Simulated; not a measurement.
# Cu on Pd (Palladium) (111), part 3 of 4

The task, for Pd (Palladium): cut and relax a (111) slab, then find where and how strongly Cu adsorbs.

DFT RPBE, scalar-relativistic, plane waves, PAW.

## Step 5: Cu put at a hollow (nearest Pd) site

input.yaml

```yaml
crystal:
  lattice:
    - [2.8139136283, 0.0, 0.0]
    - [-1.4069568142, 2.4369206862, 0.0]
    - [0.0, 0.0, 25.8926525696]
  atoms:
    - { symbol: Pd, position: [0.6666666667, 0.3333333333, 0.3282784557] }
    - { symbol: Pd, position: [0.3333333333, 0.6666666667, 0.4170121553] }
    - { symbol: Pd, position: [0.0, 0.0, 0.5050383973] }
    - { symbol: Pd, position: [0.6666666667, 0.3333333333, 0.593947275] }
    - { symbol: Cu, position: [0.0, 0.0, 0.6781410436] }
basis:
  ecutwfc: 420
kpoints:
  mp_grid: { grid: [12, 12, 1] }
hamiltonian:
  xc: rpbe
scf:
  occupations: { method: gaussian, width: 0.1 }
output:
  forces: true
  eigenvalues: true
relax:
  adjacent_minimum: "off"
  f_tol: 0.03
  max_steps: 70
  constraints: [{ sites: [0, 1] }]
efield:
  axis: 3
  dipole_correction: true
```

The run is started by

```sh
$ dft run input.yaml --threads 2 --pin off --max-ram 5120MiB --backend cpu --events-out ev --progress --plain --runs-dir out
```

What it wrote:

```text
Warning: RAYON_NUM_THREADS=2 ignored (pool sized by the plan → 2); use --threads N
Engine: dft, aarch64-unknown-linux-gnu
Pseudopotentials: kind: paw
Pseudopotential: Pd, paw, valence charge 18, recommended cutoff 420 eV (normal), Pd.paw
Pseudopotential: Cu, paw, valence charge 19, recommended cutoff 420 eV (normal), Cu.paw
Functional definition: RPBE
  parameter kappa = 0.804
  parameter beta = 0.06672455060314922
  exchange = rpbe_x(kappa = kappa, mu = beta*pi^2/3)
  correlation = pbe_c(beta = beta)
Crystal: 5 atoms, lattice volume = 177.553 Å³
Basis set: ecut = 420 eV, 3507 PW (Γ), exchange–correlation on 40×40×360 points (8 copies of the dense FFT grid, shifted against one another)
Bands: 55, of which v1, the nominal top of the filled ones, is band 46 counted from 1 (45 counted from 0)
Symmetry: 6 space group operations
Space group: P3m1 (ITA 156), of the structure as read, at distance tolerance 5.6e-5 Å
k-points: 19 of 144 (time reversal used)
Non-local potential: Pd, projectors of the file, l = 0: 2, l = 1: 2, l = 2: 2, l = 3: 1
Non-local potential: Cu, projectors of the file, l = 0: 3, l = 1: 2, l = 2: 3, l = 3: 1
PAW form: soft (Blöchl's): semilocal exchange-correlation on the pseudo side does not see the compensation charge
PAW frozen core: Pd, regenerated for the run's functional, and the local potential with it (the file was generated under x = pbe(κ = 0.804, μ = 0.2195149727645171), c = pbe(β = 0.06672455060314922))
PAW frozen core: Cu, regenerated for the run's functional, and the local potential with it (the file was generated under x = pbe(κ = 0.804, μ = 0.2195149727645171), c = pbe(β = 0.06672455060314922))
PAW one-centre angular grid: Pd, 590 points (default); XC on 64 Gauss nodes
PAW one-centre angular grid: Cu, 590 points (default); XC on 64 Gauss nodes
Initial density: superposition of atomic densities (neutral atoms: chi_scale 0, normalization atom), corrected by the library's trained network
Initial wavefunctions: pseudopotential atomic-orbital guess
Functional: x = rpbe, c = pbe(β = 0.06672455060314922)
SCF iter   1: F=—  HF=-34551.753965 eV  |F-HF|=—  |Δ(HF+E_count)|=         —  Δρ=1.13e-2  dr2=1.05e0  ethr=1.77e-3  p=0.022 e·Å  D=2.26e-2 V/Å  ΔV_dip=-0.58 eV  dr2_dipole=4.91e-2  V_vac-E_F(+/−)=4.36/4.95 eV  ⟨swp⟩=8.1  Hψ=4362  notcnv=0  defer=9
efield: sawtooth ramp at fractional position 0.9532 (placed from the atoms, in the widest stretch of the axis that holds none; the zero of the levels goes with the place), width 0.1000; the density the first Hamiltonian is built on has a dipole p = 0.022 e·Å; the dipole correction subtracts the counter field D = 2.26e-2 V/Å, which shifts the + side's vacuum level by -0.58 eV against the − side's; the planar-averaged density in the ramp window peaks in size at 4.5e-5 e/Å³
preconditioner: auto → LDOS  [metal: Δε(μ)=0.007 eV  Ē_g=6.976 eV  σ=0.100 eV  W_gap=0.04  n_scr=20 (ndim 8)  ℏωp=19.9 eV  f_vac=0.529  D(μ)=9.21/eV (n_scr^D=102)  β→1.0]
SCF iter   2: F=—  HF=-34551.815357 eV  |F-HF|=—  |Δ(HF+E_count)|=   6.14e-2  Δρ=2.22e-2  dr2=1.29e0  ethr=1.15e-3  p=0.019 e·Å  D=1.94e-2 V/Å  ΔV_dip=-0.50 eV  dr2_dipole=3.73e-1  V_vac-E_F(+/−)=4.58/5.09 eV  ⟨swp⟩=2.5  Hψ=1603  notcnv=0  defer=54
SCF iter   3: F=—  HF=-34551.744228 eV  |F-HF|=—  |Δ(HF+E_count)|=   7.11e-2  Δρ=1.02e-2  dr2=2.85e-1  ethr=1.15e-3  p=0.018 e·Å  D=1.86e-2 V/Å  ΔV_dip=-0.48 eV  dr2_dipole=7.54e-2  V_vac-E_F(+/−)=4.58/5.06 eV  ⟨swp⟩=2.0  Hψ=1157  notcnv=0  defer=54
SCF iter   4: F=—  HF=-34551.736113 eV  |F-HF|=—  |Δ(HF+E_count)|=   8.12e-3  Δρ=4.13e-3  dr2=9.08e-2  ethr=3.13e-4  p=0.023 e·Å  D=2.35e-2 V/Å  ΔV_dip=-0.61 eV  dr2_dipole=2.45e-3  V_vac-E_F(+/−)=4.42/5.03 eV  ⟨swp⟩=2.0  Hψ=1678  notcnv=0  defer=51
SCF iter   5: F=—  HF=-34551.727411 eV  |F-HF|=—  |Δ(HF+E_count)|=   8.70e-3  Δρ=2.73e-3  dr2=3.31e-2  ethr=9.98e-5  p=0.023 e·Å  D=2.38e-2 V/Å  ΔV_dip=-0.62 eV  dr2_dipole=1.23e-2  V_vac-E_F(+/−)=4.45/5.07 eV  ⟨swp⟩=2.1  Hψ=1318  notcnv=0  defer=51
SCF iter   6: F=—  HF=-34551.727033 eV  |F-HF|=—  |Δ(HF+E_count)|=   3.78e-4  Δρ=2.11e-3  dr2=9.22e-3  ethr=3.63e-5  p=0.023 e·Å  D=2.32e-2 V/Å  ΔV_dip=-0.60 eV  dr2_dipole=2.04e-3  V_vac-E_F(+/−)=4.45/5.05 eV  ⟨swp⟩=1.6  Hψ=1065  notcnv=0  defer=51
SCF iter   7: F=—  HF=-34551.726479 eV  |F-HF|=—  |Δ(HF+E_count)|=   5.54e-4  Δρ=5.64e-4  dr2=3.92e-3  ethr=1.01e-5  p=0.022 e·Å  D=2.26e-2 V/Å  ΔV_dip=-0.59 eV  dr2_dipole=1.85e-3  V_vac-E_F(+/−)=4.47/5.06 eV  ⟨swp⟩=2.0  Hψ=1177  notcnv=0  defer=53
SCF iter   8: F=—  HF=-34551.726417 eV  |F-HF|=—  |Δ(HF+E_count)|=   6.12e-5  Δρ=2.80e-4  dr2=6.26e-4  ethr=4.31e-6  p=0.022 e·Å  D=2.26e-2 V/Å  ΔV_dip=-0.58 eV  dr2_dipole=2.25e-4  V_vac-E_F(+/−)=4.48/5.06 eV  ⟨swp⟩=1.2  Hψ=994  notcnv=0  defer=53
SCF iter   9: F=—  HF=-34551.726428 eV  |F-HF|=—  |Δ(HF+E_count)|=   1.10e-5  Δρ=1.67e-4  dr2=3.18e-4  ethr=6.88e-7  p=0.022 e·Å  D=2.24e-2 V/Å  ΔV_dip=-0.58 eV  dr2_dipole=1.30e-4  V_vac-E_F(+/−)=4.48/5.06 eV  ⟨swp⟩=1.7  Hψ=1141  notcnv=0  defer=53
SCF iter  10: F=-34551.726408 eV  HF=-34551.726422 eV  |F-HF|=1.42e-5  |Δ(HF+E_count)|=   6.09e-6  Δρ=7.29e-5  dr2=2.05e-5  ethr=2.47e-8  p=0.022 e·Å  D=2.23e-2 V/Å  ΔV_dip=-0.58 eV  dr2_dipole=4.82e-7  V_vac-E_F(+/−)=4.49/5.06 eV  ⟨swp⟩=13.3  Hψ=5262  notcnv=0
SCF 1 converged in 10 iterations: F = -34551.726408 eV  dr2 = 2.05e-5
relax step   1: F+E_penalty+E_count = -34551.72640798 eV  Δ(F+E_penalty+E_count) = +0.000e0 eV  max|allowed force component| = 4.299e-1 eV/Å  Δτ_max = 0.0000 Å  (10 SCF iters, dr2 threshold 2.25e-5 eV, accepted)
Initial density: handed on by an earlier stage of this run
Initial wavefunctions: those handed on with the density
iter 1 solved again at ethr=1.74e-5 eV; its pass at ethr=3.10e-3 eV (dr2=1.59e-2 eV) is discarded
SCF iter   1: F=—  HF=-34551.747508 eV  |F-HF|=—  |Δ(HF+E_count)|=         —  Δρ=3.54e-3  dr2=1.67e-2  ethr=1.74e-5  p=0.022 e·Å  D=2.23e-2 V/Å  ΔV_dip=-0.58 eV  dr2_dipole=1.34e-4  V_vac-E_F(+/−)=4.50/5.07 eV  ⟨swp⟩=2.0  Hψ=3672  notcnv=0  defer=52
efield: sawtooth ramp at fractional position 0.9532 (handed on by an earlier solve), width 0.1000; the density the first Hamiltonian is built on has a dipole p = 0.022 e·Å; the dipole correction subtracts the counter field D = 2.23e-2 V/Å, which shifts the + side's vacuum level by -0.58 eV against the − side's; the planar-averaged density in the ramp window peaks in size at 1.1e-5 e/Å³
preconditioner: auto → LDOS  [metal: Δε(μ)=0.003 eV  Ē_g=7.024 eV  σ=0.100 eV  W_gap=0.02  n_scr=20 (ndim 8)  ℏωp=19.9 eV  f_vac=0.532  D(μ)=9.89/eV (n_scr^D=116)  β→1.0]
SCF iter   2: F=—  HF=-34551.748217 eV  |F-HF|=—  |Δ(HF+E_count)|=   7.09e-4  Δρ=2.28e-3  dr2=1.53e-2  ethr=1.74e-5  p=0.022 e·Å  D=2.23e-2 V/Å  ΔV_dip=-0.58 eV  dr2_dipole=2.07e-4  V_vac-E_F(+/−)=4.50/5.08 eV  ⟨swp⟩=2.0  Hψ=1770  notcnv=0  defer=52
SCF iter   3: F=—  HF=-34551.744627 eV  |F-HF|=—  |Δ(HF+E_count)|=   3.59e-3  Δρ=7.48e-4  dr2=3.58e-3  ethr=1.68e-5  p=0.022 e·Å  D=2.29e-2 V/Å  ΔV_dip=-0.59 eV  dr2_dipole=9.08e-5  V_vac-E_F(+/−)=4.48/5.08 eV  ⟨swp⟩=2.1  Hψ=1666  notcnv=0  defer=52
SCF iter   4: F=—  HF=-34551.744291 eV  |F-HF|=—  |Δ(HF+E_count)|=   3.36e-4  Δρ=6.05e-4  dr2=7.42e-4  ethr=3.94e-6  p=0.023 e·Å  D=2.33e-2 V/Å  ΔV_dip=-0.60 eV  dr2_dipole=1.34e-6  V_vac-E_F(+/−)=4.47/5.08 eV  ⟨swp⟩=2.0  Hψ=1391  notcnv=0  defer=52
SCF iter   5: F=—  HF=-34551.744214 eV  |F-HF|=—  |Δ(HF+E_count)|=   7.69e-5  Δρ=2.07e-4  dr2=2.33e-4  ethr=8.16e-7  p=0.022 e·Å  D=2.28e-2 V/Å  ΔV_dip=-0.59 eV  dr2_dipole=7.65e-7  V_vac-E_F(+/−)=4.49/5.08 eV  ⟨swp⟩=2.1  Hψ=1378  notcnv=0  defer=52
SCF iter   6: F=—  HF=-34551.744207 eV  |F-HF|=—  |Δ(HF+E_count)|=   6.86e-6  Δρ=9.37e-5  dr2=9.24e-5  ethr=2.56e-7  p=0.022 e·Å  D=2.29e-2 V/Å  ΔV_dip=-0.59 eV  dr2_dipole=1.03e-6  V_vac-E_F(+/−)=4.48/5.08 eV  ⟨swp⟩=1.8  Hψ=1183  notcnv=0  defer=52
SCF iter   7: F=—  HF=-34551.744207 eV  |F-HF|=—  |Δ(HF+E_count)|=   2.08e-8  Δρ=5.93e-5  dr2=1.84e-5  ethr=1.02e-7  p=0.022 e·Å  D=2.29e-2 V/Å  ΔV_dip=-0.59 eV  dr2_dipole=1.66e-6  V_vac-E_F(+/−)=4.48/5.08 eV  ⟨swp⟩=1.5  Hψ=1073  notcnv=0  defer=52
SCF iter   8: F=-34551.744206 eV  HF=-34551.744208 eV  |F-HF|=2.15e-6  |Δ(HF+E_count)|=   4.62e-7  Δρ=1.66e-5  dr2=2.13e-6  ethr=1.27e-8  p=0.022 e·Å  D=2.29e-2 V/Å  ΔV_dip=-0.59 eV  dr2_dipole=6.21e-7  V_vac-E_F(+/−)=4.48/5.08 eV  ⟨swp⟩=12.0  Hψ=4282  notcnv=0
SCF 2 converged in 8 iterations: F = -34551.744206 eV  dr2 = 2.13e-6
relax step   2: F+E_penalty+E_count = -34551.74420574 eV  Δ(F+E_penalty+E_count) = -1.780e-2 eV  max|allowed force component| = 2.950e-2 eV/Å  Δτ_max = 0.0585 Å  (8 SCF iters, dr2 threshold 1.16e-5 eV, accepted)
iter 1 solved again at ethr=2.36e-9 eV; its pass at ethr=3.10e-3 eV (dr2=2.15e-6 eV) is discarded
SCF iter   1: F=—  HF=-34551.744188 eV  |F-HF|=—  |Δ(HF+E_count)|=         —  Δρ=1.67e-5  dr2=2.16e-6  ethr=2.36e-9  p=0.022 e·Å  D=2.29e-2 V/Å  ΔV_dip=-0.59 eV  dr2_dipole=6.33e-7  V_vac-E_F(+/−)=4.48/5.08 eV  ⟨swp⟩=1.0  Hψ=2586  notcnv=0
efield: sawtooth ramp at fractional position 0.9532 (handed on by an earlier solve), width 0.1000; the density the first Hamiltonian is built on has a dipole p = 0.022 e·Å; the dipole correction subtracts the counter field D = 2.29e-2 V/Å, which shifts the + side's vacuum level by -0.59 eV against the − side's; the planar-averaged density in the ramp window peaks in size at 1.1e-5 e/Å³
preconditioner: auto → LDOS  [metal: Δε(μ)=0.003 eV  Ē_g=7.025 eV  σ=0.100 eV  W_gap=0.01  n_scr=20 (ndim 8)  ℏωp=19.9 eV  f_vac=0.532  D(μ)=9.96/eV (n_scr^D=116)  β→1.0]
SCF iter   2: F=—  HF=-34551.744208 eV  |F-HF|=—  |Δ(HF+E_count)|=   2.06e-5  Δρ=1.22e-5  dr2=6.63e-7  ethr=2.36e-9  p=0.022 e·Å  D=2.29e-2 V/Å  ΔV_dip=-0.59 eV  dr2_dipole=6.58e-10  V_vac-E_F(+/−)=4.48/5.08 eV  ⟨swp⟩=2.1  Hψ=1249  notcnv=0
SCF iter   3: F=—  HF=-34551.744208 eV  |F-HF|=—  |Δ(HF+E_count)|=   1.68e-8  Δρ=9.87e-6  dr2=4.32e-7  ethr=7.29e-10  p=0.022 e·Å  D=2.29e-2 V/Å  ΔV_dip=-0.59 eV  dr2_dipole=5.50e-8  V_vac-E_F(+/−)=4.48/5.08 eV  ⟨swp⟩=2.2  Hψ=1519  notcnv=0
SCF iter   4: F=-34551.744208 eV  HF=-34551.744208 eV  |F-HF|=6.30e-8  |Δ(HF+E_count)|=   9.98e-9  Δρ=4.41e-6  dr2=9.72e-8  ethr=1.10e-10  p=0.022 e·Å  D=2.29e-2 V/Å  ΔV_dip=-0.59 eV  dr2_dipole=4.66e-9  V_vac-E_F(+/−)=4.48/5.08 eV  ⟨swp⟩=6.5  Hψ=4417  notcnv=0
SCF 3 converged in 4 iterations: F = -34551.744208 eV  dr2 = 9.72e-8
relax step   3: F+E_penalty+E_count = -34551.74420825 eV  Δ(F+E_penalty+E_count) = -2.509e-6 eV  max|allowed force component| = 2.951e-2 eV/Å  Δτ_max = 0.0000 Å  (4 SCF iters, accepted)
SCF converged after 4 iterations
Free energy (F): -34551.744208 eV
Harris-Foulkes:  -34551.744208 eV  (|F-HF|=6.30e-8)
Internal energy: -34551.694425 eV  (E = F + TS)
E sigma→0 (E₀):  -34551.719316 eV
Entropy (-TS):   -0.049784 eV (-9.957 meV/atom)
Fermi energy:    4.828993 eV
Dipole field:    D = 0.022779 V/Å  (p = 0.022351 e·Å, saw-weighted, corrected)
Work function:   Φ+ = 4.4839 eV   Φ− = 5.0737 eV
Levels:          The Fermi level and band energies are counted from a zero that moves with the ramp; work functions are not
--- Per-component energies (eV) ---
  E_band       = -2164.213001
  E_kinetic    = 2349.785045
  E_local      = -163075.145754  (includes V_loc(G=0)·N_el)
  E_nonlocal   = 1263.739905
  E_hartree    = 80016.700161
  E_xc         = -760.135434
  E_vxc        = -954.520279  (∫ρ·V_xc dr)
  E_paw        = -16707.517772  (= ΣΔE_a)
  E_vpaw       = -1781.238620  (= ΣTr[D̂ρ^β])
  E_aug_tail   = 0.001174  (compensation charges beyond the density's cutoff)
  E_efield     = 0.000255  (sawtooth field / dipole correction)
  E_vefield    = -0.192805  (∫n·V_field dr)
  E_ewald      = 62361.355623
  E_core_change = -0.477627  (= ΣΔE_core)
  E_smearing   = -0.049784  (= −TS)
  E_closure    = -0.000000  (closes the sum)
  Σ components = -34551.744208   (vs F -34551.744208, Δ=0.00e0)
--- Forces (eV/Å), atoms counted from 1 ---
  atom   1  Pd    -0.00000000     0.00000000    -0.03267779
  atom   2  Pd     0.00000000     0.00000000     0.05861690
  atom   3  Pd     0.00000000     0.00000000     0.00788385
  atom   4  Pd    -0.00000000    -0.00000000    -0.00430249
  atom   5  Cu    -0.00000000     0.00000000    -0.02950523
  max |Σ_I F_I| component: 1.52e-5 eV/Å
--- Band table (eV; the first three rows and the last of 19) ---
  k-point 0: bands = ["-106.8170", "-79.0435", "-79.0279", "-78.9988", "-78.7012", "-64.1337", "-64.1337", "-64.0989", "-44.8493", "-44.7509", "-44.6472", "-44.6472", "-44.6405", "-44.6405", "-44.6274", "-44.6034", "-44.6034", "-44.3927", "-44.3927", "-44.2587", "-1.6475", "-0.9492", "-0.0018", "0.2852", "0.4058", "2.2546", "2.3370", "2.3370", "2.4467", "2.4622", "2.4622", "2.4827", "2.4827", "2.7290", "2.7290", "2.9317", "2.9317", "2.9579", "3.4703", "3.4703", "3.6721", "3.8084", "3.8084", "4.0218", "4.0218", "4.3708", "4.3708", "4.7350", "4.7350", "5.3671", "6.2380", "9.0936", "9.7676", "10.3240", "11.6125"]
  k-point 1: bands = ["-106.8168", "-79.0416", "-79.0261", "-78.9973", "-78.6994", "-64.1354", "-64.1342", "-64.0987", "-44.8444", "-44.7504", "-44.6641", "-44.6602", "-44.6518", "-44.6446", "-44.6246", "-44.6182", "-44.6069", "-44.4089", "-44.3967", "-44.2570", "-1.4461", "-0.7565", "0.1799", "0.4428", "0.5638", "2.1467", "2.2193", "2.2600", "2.4099", "2.4591", "2.5363", "2.5542", "2.6078", "2.6772", "2.8432", "2.8958", "2.9330", "2.9777", "3.3214", "3.4050", "3.4408", "3.7539", "3.7668", "4.0357", "4.0479", "4.2077", "4.3767", "4.7275", "4.7438", "5.8702", "6.8959", "9.2718", "9.9524", "10.4871", "11.7901"]
  k-point 2: bands = ["-106.8164", "-79.0362", "-79.0209", "-78.9932", "-78.6946", "-64.1400", "-64.1354", "-64.0982", "-44.8316", "-44.7532", "-44.7094", "-44.7037", "-44.6644", "-44.6577", "-44.6560", "-44.6245", "-44.6167", "-44.4530", "-44.4078", "-44.2527", "-0.8825", "-0.2424", "0.6120", "0.8169", "0.9624", "1.8042", "1.9828", "2.0666", "2.2302", "2.4148", "2.6535", "2.6956", "2.7440", "2.7876", "2.9485", "2.9565", "3.0370", "3.0453", "3.2158", "3.2356", "3.4203", "3.5263", "3.7129", "3.8130", "4.0449", "4.2849", "4.3854", "4.7639", "5.3256", "6.7815", "8.1045", "9.8050", "10.5080", "10.9693", "12.3233"]
  k-point 18: bands = ["-106.8145", "-79.0106", "-78.9955", "-78.9738", "-78.6712", "-64.1516", "-64.1515", "-64.0958", "-44.8374", "-44.8303", "-44.8287", "-44.8145", "-44.7962", "-44.7830", "-44.7137", "-44.6779", "-44.6602", "-44.5636", "-44.5541", "-44.2330", "1.1095", "1.1818", "1.2057", "1.4659", "1.5656", "1.6235", "1.6685", "1.8538", "1.8835", "2.3057", "2.4543", "2.6223", "2.8120", "2.8295", "2.9338", "2.9873", "3.3216", "3.5650", "3.7674", "3.8324", "3.9028", "4.3709", "4.5762", "4.5888", "4.6458", "9.3116", "9.5345", "9.6913", "10.8716", "11.1243", "11.2981", "11.9051", "11.9170", "12.4674", "13.4084"]
--- Relaxed structure (3 steps of the walk, 3 accepted, 0 SCFs on fresh bases) ---
  F+E_penalty+E_count = -34551.74420825 eV   max|allowed force component| = 2.951e-2 eV/Å
  atoms:
    - { symbol: Pd, position: [0.6666666666666666, 0.3333333333333333, 0.3282784557000001] }
    - { symbol: Pd, position: [0.3333333333333333, 0.6666666666666667, 0.4170121553000001] }
    - { symbol: Pd, position: [-2.2751044943567796e-17, -1.48029736614644e-17, 0.5059523786960557] }
    - { symbol: Pd, position: [0.6666666666666666, 0.3333333333333333, 0.5962081036793215] }
    - { symbol: Cu, position: [-2.4703814397740114e-17, -1.480297366144127e-17, 0.6771435220919144] }
```

It took 29 s on 2 threads of Arm Neoverse V2, shared host; peak memory 0.5 GiB.

Relaxation path:

| step | E - E(step 1) (eV/cell) | largest force component (eV/Å) |
| --- | --- | --- |
| 1 | 0.0000 | 0.4299 |
| 2 | -0.0178 | 0.0295 |
| 3 | -0.0178 | 0.0295 |

Step 1 is the start.

This gives work function 4.48 eV (top face), 5.07 eV (bottom face); dipole along +c 0.022 e·Å per cell.

[end of part 3 of 4]
